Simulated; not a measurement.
# SrAs2Ru2: structure and electronic properties, part 2 of 4

This session takes SrAs2Ru2 and sets out to find the equilibrium cell, compute bands, density of states and charges and compare with the cell as listed.

DFT PBE, scalar-relativistic, plane waves, PAW. The steps go on from the part before.

## Step 3: The relaxation

input.yaml

```yaml
crystal:
  lattice:
    - [-2.0874049957, 2.0874049957, 5.7004824007]
    - [2.0874049957, -2.0874049957, 5.7004824007]
    - [2.0874049957, 2.0874049957, -5.7004824007]
  atoms:
    - { symbol: Sr, position: [0.0, 0.0, 0.0] }
    - { symbol: As, position: [0.64322202, 0.64322202, 0.0] }
    - { symbol: As, position: [0.35677798, 0.35677798, 0.0] }
    - { symbol: Ru, position: [0.25, 0.75, 0.5] }
    - { symbol: Ru, position: [0.75, 0.25, 0.5] }
basis:
  ecutwfc: 420
kpoints:
  mp_grid: { grid: [12, 12, 12] }
hamiltonian:
  xc: pbe
scf:
  occupations: { method: gaussian, width: 0.1 }
output:
  forces: true
  stress: true
  eigenvalues: true
  write_density: true
  write_potential: true
  elf: true
  volumetric_format: npy
relax:
  adjacent_minimum: "off"
  f_tol: 0.005
  max_steps: 80
  cell: { stress_tol: 0.05 }
```

Command:

```sh
$ dft run input.yaml --threads 2 --pin off --max-ram 5120MiB --backend cpu --events-out ev --progress --plain --runs-dir out
```

Output:

```text
Warning: RAYON_NUM_THREADS=2 ignored (pool sized by the plan → 2); use --threads N
Engine: dft, aarch64-unknown-linux-gnu
Pseudopotentials: kind: paw
Pseudopotential: Sr, paw, valence charge 10, recommended cutoff 420 eV (normal), Sr.paw
Pseudopotential: As, paw, valence charge 15, recommended cutoff 420 eV (normal), As.paw
Pseudopotential: Ru, paw, valence charge 16, recommended cutoff 420 eV (normal), Ru.paw
Functional definition: PBE
  parameter kappa = 0.804
  parameter beta = 0.06672455060314922
  exchange = pbe_x(kappa = kappa, mu = beta*pi^2/3)
  correlation = pbe_c(beta = beta)
Crystal: 5 atoms, lattice volume = 99.354 Å³
Basis set: ecut = 420 eV, 1959 PW (Γ), exchange–correlation on 90×90×90 points (8 copies of the dense FFT grid, shifted against one another)
Bands: 44, of which v1, the nominal top of the filled ones, is band 36 counted from 1 (35 counted from 0)
Symmetry: 16 space group operations
Space group: I4/mmm (ITA 139), of the structure as read, at distance tolerance 4.6e-5 Å
k-points: 163 of 1728
Non-local potential: Sr, projectors of the file, l = 0: 3, l = 1: 2, l = 2: 2
Non-local potential: As, projectors of the file, l = 0: 2, l = 1: 2, l = 2: 3, l = 3: 1
Non-local potential: Ru, projectors of the file, l = 0: 3, l = 1: 2, l = 2: 2, l = 3: 1
PAW form: soft (Blöchl's): semilocal exchange-correlation on the pseudo side does not see the compensation charge
PAW one-centre angular grid: Sr, 110 points (default); XC on 64 Gauss nodes
PAW one-centre angular grid: As, 590 points (default); XC on 64 Gauss nodes
PAW one-centre angular grid: Ru, 590 points (default); XC on 64 Gauss nodes
Initial density: superposition of atomic densities (neutral atoms: chi_scale 0, normalization atom), corrected by the library's trained network
Initial wavefunctions: pseudopotential atomic-orbital guess
Functional: x = pbe(κ = 0.804, μ = 0.2195149727645171), c = pbe(β = 0.06672455060314922)
SCF iter   1: F=—  HF=-25017.144563 eV  |F-HF|=—  |Δ(HF+E_count)|=         —  Δρ=3.96e-3  dr2=4.17e-2  ethr=1.77e-3  ⟨swp⟩=7.5  Hψ=30304  notcnv=0
preconditioner: auto → Kerker (q_TF=auto, 2.586 Å⁻¹)  [metal: Δε(μ)=0.023 eV  Ē_g=9.441 eV  σ=0.100 eV  W_gap=0.13  n_scr=32 (ndim 8)  ℏωp=21.7 eV  f_vac=0.001  D(μ)=1.66/eV (n_scr^D=10)]
SCF iter   2: F=—  HF=-25017.149596 eV  |F-HF|=—  |Δ(HF+E_count)|=   5.03e-3  Δρ=1.87e-3  dr2=4.75e-3  ethr=5.79e-5  ⟨swp⟩=1.9  Hψ=9506  notcnv=0  defer=5
SCF iter   3: F=—  HF=-25017.149332 eV  |F-HF|=—  |Δ(HF+E_count)|=   2.64e-4  Δρ=8.45e-4  dr2=1.95e-3  ethr=6.59e-6  ⟨swp⟩=1.3  Hψ=7042  notcnv=0  defer=5
SCF iter   4: F=—  HF=-25017.149145 eV  |F-HF|=—  |Δ(HF+E_count)|=   1.87e-4  Δρ=3.78e-4  dr2=3.71e-4  ethr=2.71e-6  ⟨swp⟩=2.0  Hψ=8103  notcnv=0  defer=5
SCF iter   5: F=—  HF=-25017.149112 eV  |F-HF|=—  |Δ(HF+E_count)|=   3.26e-5  Δρ=1.48e-4  dr2=6.75e-5  ethr=5.15e-7  ⟨swp⟩=2.7  Hψ=11368  notcnv=0  defer=5
SCF iter   6: F=—  HF=-25017.149175 eV  |F-HF|=—  |Δ(HF+E_count)|=   6.29e-5  Δρ=6.17e-5  dr2=1.14e-5  ethr=9.37e-8  ⟨swp⟩=2.0  Hψ=11156  notcnv=0  defer=5
SCF iter   7: F=—  HF=-25017.149173 eV  |F-HF|=—  |Δ(HF+E_count)|=   2.13e-6  Δρ=2.22e-5  dr2=1.20e-6  ethr=1.58e-8  ⟨swp⟩=3.0  Hψ=12298  notcnv=0  defer=5
SCF iter   8: F=—  HF=-25017.149173 eV  |F-HF|=—  |Δ(HF+E_count)|=   2.38e-7  Δρ=8.26e-6  dr2=2.16e-7  ethr=1.66e-9  ⟨swp⟩=2.1  Hψ=8862  notcnv=0  defer=5
SCF iter   9: F=-25017.149173 eV  HF=-25017.149173 eV  |F-HF|=3.09e-8  |Δ(HF+E_count)|=   3.36e-8  Δρ=3.64e-6  dr2=3.67e-8  ethr=1.39e-10  ⟨swp⟩=14.1  Hψ=50785  notcnv=0
SCF 1 converged in 9 iterations: F = -25017.149173 eV  dr2 = 3.67e-8
relax step   1: F+E_penalty+E_count = -25017.14917292 eV  Δ(F+E_penalty+E_count) = +0.000e0 eV  max|allowed force component| = 3.668e-1 eV/Å  Δτ_max = 0.0000 Å  P = +2.246 GPa  Ω = 99.354 Å³  (9 SCF iters, dr2 threshold 1.00e-7 eV, accepted)
Crystal: 5 atoms, lattice volume = 100.847 Å³
Basis set: ecut = 420 eV, 1967 PW (Γ), exchange–correlation on 90×90×90 points (8 copies of the dense FFT grid, shifted against one another)
Initial density: handed on by an earlier stage of this run
Initial wavefunctions: those handed on with the density
iter 1 solved again at ethr=5.99e-6 eV; its pass at ethr=3.10e-3 eV (dr2=4.32e-3 eV) is discarded
SCF iter   1: F=—  HF=-25017.163920 eV  |F-HF|=—  |Δ(HF+E_count)|=         —  Δρ=1.58e-3  dr2=4.73e-3  ethr=5.99e-6  ⟨swp⟩=2.0  Hψ=34036  notcnv=0
preconditioner: auto → Kerker (q_TF=auto, 2.579 Å⁻¹)  [metal: Δε(μ)=0.025 eV  Ē_g=9.338 eV  σ=0.100 eV  W_gap=0.14  n_scr=32 (ndim 8)  ℏωp=21.6 eV  f_vac=0.005  D(μ)=1.81/eV (n_scr^D=10)]
SCF iter   2: F=—  HF=-25017.163512 eV  |F-HF|=—  |Δ(HF+E_count)|=   4.08e-4  Δρ=8.08e-4  dr2=1.34e-3  ethr=5.99e-6  ⟨swp⟩=1.0  Hψ=7172  notcnv=0
SCF iter   3: F=—  HF=-25017.163375 eV  |F-HF|=—  |Δ(HF+E_count)|=   1.37e-4  Δρ=1.75e-4  dr2=8.70e-5  ethr=1.86e-6  ⟨swp⟩=1.7  Hψ=7476  notcnv=0
SCF iter   4: F=—  HF=-25017.163438 eV  |F-HF|=—  |Δ(HF+E_count)|=   6.32e-5  Δρ=7.60e-5  dr2=1.70e-5  ethr=1.21e-7  ⟨swp⟩=2.0  Hψ=11212  notcnv=0
SCF iter   5: F=—  HF=-25017.163433 eV  |F-HF|=—  |Δ(HF+E_count)|=   5.29e-6  Δρ=4.04e-5  dr2=2.50e-6  ethr=2.36e-8  ⟨swp⟩=2.0  Hψ=11561  notcnv=0
SCF iter   6: F=-25017.163433 eV  HF=-25017.163433 eV  |F-HF|=4.35e-9  |Δ(HF+E_count)|=   2.61e-7  Δρ=6.99e-6  dr2=5.33e-8  ethr=6.94e-10  ⟨swp⟩=12.4  Hψ=55249  notcnv=0
SCF 2 converged in 6 iterations: F = -25017.163433 eV  dr2 = 5.33e-8
  Residual-converged pass: ⟨swp⟩=1.0  Hψ=7826  notcnv=0  max |occ|·‖R‖ = 7.1e-9 eV (tolerance 1.0e-8 eV)  dr2=5.33e-8  dr2_onsite=4.33e-9  max |Δocc| = 5.0e-10
relax step   2: F+E_penalty+E_count = -25017.16343261 eV  Δ(F+E_penalty+E_count) = -1.426e-2 eV  max|allowed force component| = 3.139e-2 eV/Å  Δτ_max = 0.0145 Å  P = -0.389 GPa  Ω = 100.847 Å³  energy of the carried Pulay correction = -3.067e-4 eV  (6 SCF iters, dr2 threshold 5.00e-7 eV, accepted)
Crystal: 5 atoms, lattice volume = 100.443 Å³
iter 1 solved again at ethr=5.31e-7 eV; its pass at ethr=3.10e-3 eV (dr2=3.82e-4 eV) is discarded
SCF iter   1: F=—  HF=-25017.163974 eV  |F-HF|=—  |Δ(HF+E_count)|=         —  Δρ=4.77e-4  dr2=4.27e-4  ethr=5.31e-7  ⟨swp⟩=2.0  Hψ=30949  notcnv=0
preconditioner: auto → Kerker (q_TF=auto, 2.581 Å⁻¹)  [metal: Δε(μ)=0.014 eV  Ē_g=9.350 eV  σ=0.100 eV  W_gap=0.08  n_scr=32 (ndim 8)  ℏωp=21.6 eV  f_vac=0.004  D(μ)=1.82/eV (n_scr^D=10)]
SCF iter   2: F=—  HF=-25017.163919 eV  |F-HF|=—  |Δ(HF+E_count)|=   5.48e-5  Δρ=2.29e-4  dr2=1.18e-4  ethr=5.31e-7  ⟨swp⟩=1.1  Hψ=7196  notcnv=0
SCF iter   3: F=—  HF=-25017.163898 eV  |F-HF|=—  |Δ(HF+E_count)|=   2.12e-5  Δρ=4.99e-5  dr2=7.81e-6  ethr=1.64e-7  ⟨swp⟩=2.0  Hψ=7984  notcnv=0
SCF iter   4: F=—  HF=-25017.163896 eV  |F-HF|=—  |Δ(HF+E_count)|=   1.99e-6  Δρ=1.65e-5  dr2=5.74e-7  ethr=1.08e-8  ⟨swp⟩=2.1  Hψ=8939  notcnv=0
iter 5 did not close the SCF: its close was put off for the readings that it lacked (scf_convergence_deferred on its scf_iter line)
SCF iter   5: F=-25017.163896 eV  HF=-25017.163896 eV  |F-HF|=1.80e-7  |Δ(HF+E_count)|=   8.24e-8  Δρ=6.42e-6  dr2=5.67e-8  ethr=7.97e-10  ⟨swp⟩=2.0  Hψ=11693  notcnv=0
SCF iter   6: F=-25017.163896 eV  HF=-25017.163896 eV  |F-HF|=1.14e-9  |Δ(HF+E_count)|=   8.49e-8  Δρ=2.42e-6  dr2=4.56e-9  ethr=7.87e-11  ⟨swp⟩=7.2  Hψ=47326  notcnv=0
SCF 3 converged in 6 iterations: F = -25017.163896 eV  dr2 = 4.56e-9
relax step   3: F+E_penalty+E_count = -25017.16389609 eV  Δ(F+E_penalty+E_count) = -4.635e-4 eV  max|allowed force component| = 1.550e-2 eV/Å  Δτ_max = 0.0022 Å  P = +0.009 GPa  Ω = 100.443 Å³  energy of the carried Pulay correction = -2.242e-4 eV  (6 SCF iters, dr2 threshold 4.65e-7 eV, accepted)
Crystal: 5 atoms, lattice volume = 100.494 Å³
iter 1 solved again at ethr=1.98e-8 eV; its pass at ethr=3.10e-3 eV (dr2=1.43e-5 eV) is discarded
SCF iter   1: F=—  HF=-25017.163918 eV  |F-HF|=—  |Δ(HF+E_count)|=         —  Δρ=1.26e-4  dr2=1.60e-5  ethr=1.98e-8  ⟨swp⟩=2.0  Hψ=30915  notcnv=0
preconditioner: auto → Kerker (q_TF=auto, 2.581 Å⁻¹)  [metal: Δε(μ)=0.024 eV  Ē_g=9.351 eV  σ=0.100 eV  W_gap=0.13  n_scr=32 (ndim 8)  ℏωp=21.6 eV  f_vac=0.004  D(μ)=1.81/eV (n_scr^D=10)]
SCF iter   2: F=—  HF=-25017.163914 eV  |F-HF|=—  |Δ(HF+E_count)|=   3.68e-6  Δρ=6.17e-5  dr2=4.20e-6  ethr=1.98e-8  ⟨swp⟩=1.0  Hψ=7183  notcnv=0
SCF iter   3: F=—  HF=-25017.163914 eV  |F-HF|=—  |Δ(HF+E_count)|=   7.61e-7  Δρ=1.08e-5  dr2=2.16e-7  ethr=5.84e-9  ⟨swp⟩=2.0  Hψ=7830  notcnv=0
SCF iter   4: F=—  HF=-25017.163914 eV  |F-HF|=—  |Δ(HF+E_count)|=   4.01e-8  Δρ=3.16e-6  dr2=1.82e-8  ethr=2.99e-10  ⟨swp⟩=2.0  Hψ=11548  notcnv=0
iter 5 did not close the SCF: its close was put off for the readings that it lacked (scf_convergence_deferred on its scf_iter line)
SCF iter   5: F=-25017.163914 eV  HF=-25017.163914 eV  |F-HF|=4.68e-9  |Δ(HF+E_count)|=   8.37e-9  Δρ=1.86e-6  dr2=6.10e-9  ethr=2.52e-11  ⟨swp⟩=2.0  Hψ=11161  notcnv=0
SCF iter   6: F=-25017.163914 eV  HF=-25017.163914 eV  |F-HF|=3.64e-10  |Δ(HF+E_count)|=   1.64e-9  Δρ=6.54e-7  dr2=7.28e-10  ethr=8.48e-12  ⟨swp⟩=6.1  Hψ=43971  notcnv=0
SCF 4 converged in 6 iterations: F = -25017.163914 eV  dr2 = 7.28e-10
relax step   4: F+E_penalty+E_count = -25017.16391354 eV  Δ(F+E_penalty+E_count) = -1.746e-5 eV  max|allowed force component| = 2.787e-4 eV/Å  Δτ_max = 0.0015 Å  P = -0.000 GPa  Ω = 100.494 Å³  energy of the carried Pulay correction = -2.346e-4 eV  (6 SCF iters, dr2 threshold 1.50e-8 eV, accepted)
Initial wavefunctions: pseudopotential atomic-orbital guess (no wavefunctions were taken with the density)
iter 1 solved again at ethr=1.08e-5 eV; its pass at ethr=3.10e-3 eV (dr2=7.75e-3 eV) is discarded
SCF iter   1: F=—  HF=-25017.164025 eV  |F-HF|=—  |Δ(HF+E_count)|=         —  Δρ=4.15e-5  dr2=7.16e-7  ethr=1.08e-5  ⟨swp⟩=2.3  Hψ=41151  notcnv=0
eigensolver tolerance schedule: the retry pair's looser diagonalisation over-reported the residual by 10819.89 of it (diagonalisation noise at an unbounded share of the residual, at the tolerance the schedule requests for it); recorded, not acted on — ethr = c·dr2/N_el stays at c = 1.0e-1
preconditioner: auto → Kerker (q_TF=auto, 2.581 Å⁻¹)  [metal: Δε(μ)=0.023 eV  Ē_g=9.351 eV  σ=0.100 eV  W_gap=0.13  n_scr=32 (ndim 8)  ℏωp=21.6 eV  f_vac=0.004  D(μ)=1.81/eV (n_scr^D=10)]
SCF iter   2: F=—  HF=-25017.164157 eV  |F-HF|=—  |Δ(HF+E_count)|=   1.32e-4  Δρ=1.77e-5  dr2=8.84e-8  ethr=9.95e-10  ⟨swp⟩=4.0  Hψ=20770  notcnv=0
SCF iter   3: F=—  HF=-25017.164157 eV  |F-HF|=—  |Δ(HF+E_count)|=   2.16e-7  Δρ=1.08e-5  dr2=3.57e-8  ethr=1.23e-10  ⟨swp⟩=1.9  Hψ=9414  notcnv=0
SCF iter   4: F=—  HF=-25017.164158 eV  |F-HF|=—  |Δ(HF+E_count)|=   1.25e-7  Δρ=2.29e-6  dr2=3.84e-9  ethr=4.96e-11  ⟨swp⟩=2.1  Hψ=8252  notcnv=0
SCF iter   5: F=—  HF=-25017.164158 eV  |F-HF|=—  |Δ(HF+E_count)|=  4.69e-10  Δρ=8.19e-7  dr2=8.88e-10  ethr=5.33e-12  ⟨swp⟩=2.0  Hψ=10685  notcnv=0
SCF iter   6: F=—  HF=-25017.164158 eV  |F-HF|=—  |Δ(HF+E_count)|=  1.75e-10  Δρ=5.21e-7  dr2=3.81e-10  ethr=1.23e-12  ⟨swp⟩=1.0  Hψ=7174  notcnv=0
SCF iter   7: F=—  HF=-25017.164158 eV  |F-HF|=—  |Δ(HF+E_count)|=  1.16e-10  Δρ=2.30e-7  dr2=5.57e-11  ethr=1.00e-12  ⟨swp⟩=1.3  Hψ=7328  notcnv=0
SCF iter   8: F=-25017.164158 eV  HF=-25017.164158 eV  |F-HF|=3.64e-12  |Δ(HF+E_count)|=  1.82e-11  Δρ=4.59e-8  dr2=3.08e-12  ethr=1.00e-12  ⟨swp⟩=6.4  Hψ=31558  notcnv=0
SCF 5 converged in 8 iterations: F = -25017.164158 eV  dr2 = 3.08e-12
relax step   5: F+E_penalty+E_count = -25017.16415755 eV  Δ(F+E_penalty+E_count) = -2.440e-4 eV  max|allowed force component| = 1.919e-4 eV/Å  Δτ_max = 0.0000 Å  P = -0.002 GPa  Ω = 100.494 Å³  stress off target by 1.73e-2 GPa  SCF on the basis re-selected at this cell (its energy is not comparable with the rows above)  (8 SCF iters)
basis re-selected at this cell: Δ(F+E_penalty+E_count) = -2.440e-4 eV, ΔP = -0.002 GPa vs the last step (what re-selecting the basis moved, of the pressure what is left beyond the Pulay correction that the steps carried, after the strain that the cell walked since its last selection, with what the two solves' SCF thresholds leave and, on support functions, any second-order correction that the steps lacked; it is no measure of the basis error at this ecutwfc). This SCF's stress stands 1.73e-2 GPa from its target on what of the cell is left free (relax.cell.stress_tol is 5.00e-2 GPa) and its largest allowed force component is 1.92e-4 eV/Å (relax.f_tol is 5.00e-3 eV/Å): within both
SCF converged after 8 iterations
Free energy (F): -25017.164158 eV
Harris-Foulkes:  -25017.164158 eV  (|F-HF|=3.64e-12)
Internal energy: -25017.155097 eV  (E = F + TS)
E sigma→0 (E₀):  -25017.159627 eV
Entropy (-TS):   -0.009061 eV (-1.812 meV/atom)
Fermi energy:    13.881048 eV
--- Per-component energies (eV) ---
  E_band       = -804.200140
  E_kinetic    = 1487.767834
  E_local      = -8652.116285  (includes V_loc(G=0)·N_el)
  E_nonlocal   = -446.468105
  E_hartree    = 3817.663169
  E_xc         = -714.360943
  E_vxc        = -801.199671  (∫ρ·V_xc dr)
  E_paw        = -13291.505372  (= ΣΔE_a)
  E_vpaw       = -27.509983  (= ΣTr[D̂ρ^β])
  E_aug_tail   = -0.000361  (compensation charges beyond the density's cutoff)
  E_ewald      = -7218.135033
  E_smearing   = -0.009061  (= −TS)
  E_closure    = 0.000000  (closes the sum)
  Σ components = -25017.164158   (vs F -25017.164158, Δ=0.00e0)
--- Forces (eV/Å), atoms counted from 1 ---
  atom   1  Sr    -0.00000000    -0.00000000     0.00000000
  atom   2  As     0.00000000    -0.00000000    -0.00019191
  atom   3  As    -0.00000000    -0.00000000     0.00019191
  atom   4  Ru    -0.00000000    -0.00000000     0.00000000
  atom   5  Ru     0.00000000    -0.00000000     0.00000000
  max |Σ_I F_I| component: 5.20e-18 eV/Å
--- Stress (GPa, compression-positive) ---
        0.005488       0.000000       0.000000
        0.000000       0.005488       0.000000
        0.000000      -0.000000      -0.017320
  P = ⅓ Tr σ = -0.0021 GPa (-0.021 kbar)
--- Band table (eV; the first three rows and the last of 163) ---
  k-point 0: bands = ["-58.4028", "-58.3682", "-28.6184", "-28.6184", "-28.4206", "-28.4206", "-28.3440", "-28.2990", "-21.8979", "-21.8979", "-21.8972", "-21.8925", "-21.8925", "-21.8876", "-21.8866", "-21.8783", "-21.8739", "-21.8721", "-21.7004", "-3.7318", "-3.7318", "-3.6916", "1.3630", "2.8136", "8.0451", "9.3538", "9.3538", "9.7171", "10.1598", "10.9115", "10.9115", "12.7786", "12.9801", "13.5968", "13.7181", "13.7181", "14.7890", "14.9494", "15.7791", "16.6065", "16.6065", "18.2654", "18.4298", "18.7116"]
  k-point 1: bands = ["-58.4016", "-58.3693", "-28.6202", "-28.6041", "-28.4359", "-28.4193", "-28.3423", "-28.3003", "-21.8986", "-21.8981", "-21.8971", "-21.8936", "-21.8931", "-21.8876", "-21.8857", "-21.8784", "-21.8738", "-21.8721", "-21.6993", "-3.7461", "-3.7403", "-3.6880", "1.4495", "2.8233", "8.1579", "9.1827", "9.4193", "9.7576", "10.2800", "10.7072", "10.9617", "12.7228", "12.9828", "13.4357", "13.5277", "13.5738", "14.6914", "15.0283", "15.7141", "16.4408", "16.9224", "18.1966", "18.6457", "18.7867"]
  k-point 2: bands = ["-58.3984", "-58.3725", "-28.6251", "-28.5647", "-28.4774", "-28.4158", "-28.3376", "-28.3038", "-21.9002", "-21.8988", "-21.8971", "-21.8957", "-21.8944", "-21.8879", "-21.8840", "-21.8787", "-21.8737", "-21.8720", "-21.6962", "-3.7808", "-3.7635", "-3.6788", "1.6788", "2.8517", "8.3765", "8.9400", "9.6001", "9.8945", "10.1577", "10.5515", "11.0617", "12.5973", "12.8972", "13.0776", "13.1471", "13.2236", "14.5085", "15.1615", "15.2824", "16.7993", "17.6269", "17.6898", "18.2501", "18.8771"]
  k-point 162: bands = ["-58.4028", "-58.3682", "-28.6184", "-28.6184", "-28.4206", "-28.4206", "-28.3442", "-28.2990", "-21.8957", "-21.8957", "-21.8954", "-21.8946", "-21.8946", "-21.8895", "-21.8868", "-21.8781", "-21.8737", "-21.8723", "-21.6998", "-3.7304", "-3.7304", "-3.7205", "1.9326", "2.1852", "8.1257", "9.3375", "9.3375", "9.7054", "10.1693", "10.7659", "10.7659", "12.2175", "13.6048", "13.9851", "13.9851", "14.1712", "14.6268", "14.9494", "16.1704", "17.1080", "17.4863", "17.4863", "18.2238", "18.8676"]
--- Relaxed structure (4 steps of the walk, 4 accepted, 1 SCFs on fresh bases) ---
  F+E_penalty+E_count = -25017.16415755 eV   max|allowed force component| = 1.919e-4 eV/Å   (the final SCF, on the basis selected at the relaxed cell)
  cell:  # Å, volume = 100.4936 Å³
    - [-2.100879920409869, 2.100879920409869, 5.692144465111921]
    - [2.100879920409869, -2.100879920409869, 5.692144465111921]
    - [2.100879920409869, 2.100879920409869, -5.692144465111921]
  atoms:
    - { symbol: Sr, position: [6.086233950178632e-20, 6.086233950178631e-20, -1.182136550563658e-35] }
    - { symbol: As, position: [0.6418912155751546, 0.6418912155751546, -7.495460869010499e-37] }
    - { symbol: As, position: [0.35810878442484523, 0.35810878442484523, -1.0935922378126317e-37] }
    - { symbol: Ru, position: [0.25, 0.75, 0.5] }
    - { symbol: Ru, position: [0.75, 0.25, 0.5] }
```

It took 2 min on 2 threads of Arm Neoverse V1, shared host; peak memory 0.83 GiB.

Relaxation path:

| step | energy from step 1 (eV/cell) | largest force component (eV/Å) | pressure (GPa) | volume (Å³) |
| --- | --- | --- | --- | --- |
| 1 | 0.0000 | 0.3668 | 2.25 | 99.35 |
| 2 | -0.0143 | 0.0314 | -0.39 | 100.85 |
| 3 | -0.0147 | 0.0155 | 0.01 | 100.44 |
| 4 | -0.0147 | 0.0003 | 0.00 | 100.49 |
| 5 | -0.0150 | 0.0002 | 0.00 | 100.49 |

Step 1 is the start. Step 5 repeats the geometry before it on a plane-wave basis chosen anew for that cell, so its energy need not be comparable with the rows above.

Lengths and angles in the start's conventional setting:

|  | before | after | change |
| --- | --- | --- | --- |
| a (Å) | 4.175 | 4.202 | +0.6 % |
| b (Å) | 4.175 | 4.202 | +0.6 % |
| c (Å) | 11.401 | 11.384 | -0.1 % |
| volume (Å³/atom) | 19.87 | 20.10 | +1.1 % |
| shortest distance (Å) | 2.416 | 2.435 | +0.8 % |
| space group (0.01 Å) | I4/mmm | I4/mmm | same |

Forces and stress were held to the start's 16 operations: a distortion of lower symmetry was not tested.

The maps below are laid out on this run's own conventional cell (a, b, c = 4.202, 4.202, 11.384 Å).

Density in a lattice plane of the grid's cell (edges 4.20 and 11.38 Å, at 0.000 of the third edge), which holds Sr and As and Ru.

Values in e/Å³, 12 rows by 6 columns:
```
 0.74  0.26  0.08  0.08  0.08  0.26
 0.07  0.10  0.34  0.97  0.34  0.10
 0.27  0.30  3.24 10.10  3.24  0.30
19.23  1.44  0.50  0.97  0.50  1.44
 2.24  0.52  0.13  0.08  0.13  0.52
 0.17  0.11  0.05  0.03  0.05  0.11
 2.24  0.52  0.13  0.08  0.13  0.52
19.23  1.44  0.50  0.97  0.50  1.44
 0.27  0.30  3.24 10.10  3.24  0.30
 0.07  0.10  0.34  0.97  0.34  0.10
 0.74  0.26  0.08  0.08  0.08  0.26
 1.05  1.85  0.09  0.03  0.09  1.85
```
Columns run along the first of these edges and rows up along the second, over one cell in 6 and 12 even steps from the bottom left corner. Atoms in the plane (fractional): Sr at (0.00, 0.00), As at (0.00, 0.64), As at (0.00, 0.36), Ru at (0.50, 0.25), Ru at (0.50, 0.75).

ELF in the same plane.

Ten even steps from '0' (0.00) to '9' (0.86):
```
99301039
42023202
01223221
22267622
44372734
56467646
34633364
47743477
87521257
33100013
87521257
47743477
34633364
56467646
44372734
22267622
01223221
42023202
99301039
08700078
```
Columns run along the first of these edges and rows up along the second, over one cell in 8 and 20 even steps from the bottom left corner. Atoms in the plane (fractional): Sr at (0.00, 0.00), As at (0.00, 0.64), As at (0.00, 0.36), Ru at (0.50, 0.25), Ru at (0.50, 0.75).

Both are smooth fields of the valence electrons: close to the nuclei they are not physical.

The highest ELF values outside the cores: 0.70 in the shell around As, 1.0 Å from As.

(Continued in part 3 of 4.)
